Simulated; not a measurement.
# MnCo (Pm-3m): a run that goes wrong, beside a sound one

A flawed run on MnCo and a sound one for comparison.

All numbers are computed with an electronic-structure code; they aren't measurements. Logs are shortened: lines on timing, memory, paths and dates and some standing lists are left out, and cuts for length are marked.

## (1) Starting point

Symmetry: Pm-3m, No. 221, cubic system. Conventional cell: a = 2.854 Å, b = 2.854 Å, c = 2.854 Å, α = 90.00°, β = 90.00°, γ = 90.00°. Co (site symmetry m-3m) is surrounded by 8 Mn at 2.47 Å. Around Mn (site symmetry m-3m) lie 8 Co at 2.47 Å.

The cell comes from a database or a generator and needn't be the stable form of this composition.

## (2) A run with an altered input

input.yaml

```yaml
crystal:
  lattice:
    - [2.8536, 0.0, 0.0]
    - [0.0, 2.8536, 0.0]
    - [0.0, 0.0, 2.8536]
  atoms:
    - { symbol: Co, position: [0.5, 0.5, 0.5] }
    - { symbol: Mn, position: [0.0, 0.0, 0.0] }
hamiltonian:
  xc: pbe
  pseudopotentials: { kind: paw }
kpoints:
  mp_grid: { grid: [9, 9, 9] }
scf:
  occupations: { method: methfessel_paxton, width: 5.0 }
  max_iter: 50
output:
  forces: true
  stress: true
  eigenvalues: true
```

Potentials or basis: built-in PAW.

Command:

```bash
$ dft run input.yaml --threads 2 --pin off --max-ram 5632MiB --backend cpu --events-out ev --progress --plain --runs-dir out
```

Log:

```text
Warning: RAYON_NUM_THREADS=2 ignored (pool sized by the plan → 2); use --threads N
band count auto-derived: 31 (N_el = 32.0; filled up to band 16; 20 by the electrons, moments and atoms)
[... 68 lines left out ...]
  k-point 2: bands = ["-77.0964", "-60.5654", "-40.3832", "-40.3660", "-40.3660", "-29.3443", "-29.2968", "-29.2968", "10.5122", "14.3104", "14.4328", "16.3670", "16.3670", "16.6264", "17.7755", "18.4067", "18.6548", "18.6548", "19.1944", "23.7077", "29.4860", "29.4860", "33.9950", "35.6095", "38.7674", "40.6895", "40.6895", "42.1793", "42.7088", "46.7098", "46.7098"]
  k-point 34: bands = ["-77.0892", "-60.5429", "-40.3982", "-40.3980", "-40.3980", "-29.3826", "-29.3826", "-29.3824", "15.0296", "15.1467", "15.1467", "15.6495", "15.7012", "15.7012", "17.6162", "17.6162", "19.3684", "19.3684", "24.5151", "25.9020", "25.9020", "27.2128", "28.0377", "28.0377", "29.0677", "30.9470", "52.1321", "52.1321", "52.5836", "54.1350", "54.1350"]
```

Wall time 0.77 s (2 threads of Arm Neoverse V2, shared host); peak memory 0.29 GiB.

Self-consistency was reached. The fault, put in on purpose: a smearing of electronvolts (scf.occupations = method methfessel_paxton, width 5.0). The program ran through all the same, so the numbers look like a result but aren't the crystal's properties.

## (3) Single point, PBE

Changes to input.yaml since step 2:

```diff
@@ -14,4 +14,3 @@
 scf:
-  occupations: { method: methfessel_paxton, width: 5.0 }
-  max_iter: 50
+  occupations: { method: fermi_dirac, width: 0.05 }
 output:
@@ -20 +19,5 @@
   eigenvalues: true
+  write_density: true
+  write_potential: true
+  elf: true
+  volumetric_format: npy
```

Potentials or basis: built-in PAW.

Command:

```bash
$ dft run input.yaml --threads 2 --pin off --max-ram 5632MiB --backend cpu --events-out ev --progress --plain --runs-dir out
```

Run time: 0.76 s. Hardware: 2 threads of Arm Neoverse V2, shared host; peak memory 0.3 GiB.

It converged, with:

```yaml
Free_energy: -9024.1159 eV
Pressure: -17.0 GPa
Band_gap_on_the_k_mesh: none (metal or under the smearing width)
```

Levels at points of the mesh, in eV from the Fermi level:
| k point | band 12 | band 13 | band 14 | band 15 | band 16 | band 17 | band 18 | band 19 | band 20 |
| --- | --- | --- | --- | --- | --- | --- | --- | --- | --- |
| (0.00, 0.00, 0.00) | -1.60 | -1.60 | -1.60 | 0.02 | 0.02 | 1.06 | 1.06 | 1.06 | 9.66 |

Caveat: the run has no spin polarisation. Spin polarisation is off, so any magnetic state and its effect on volume and gap are missing.
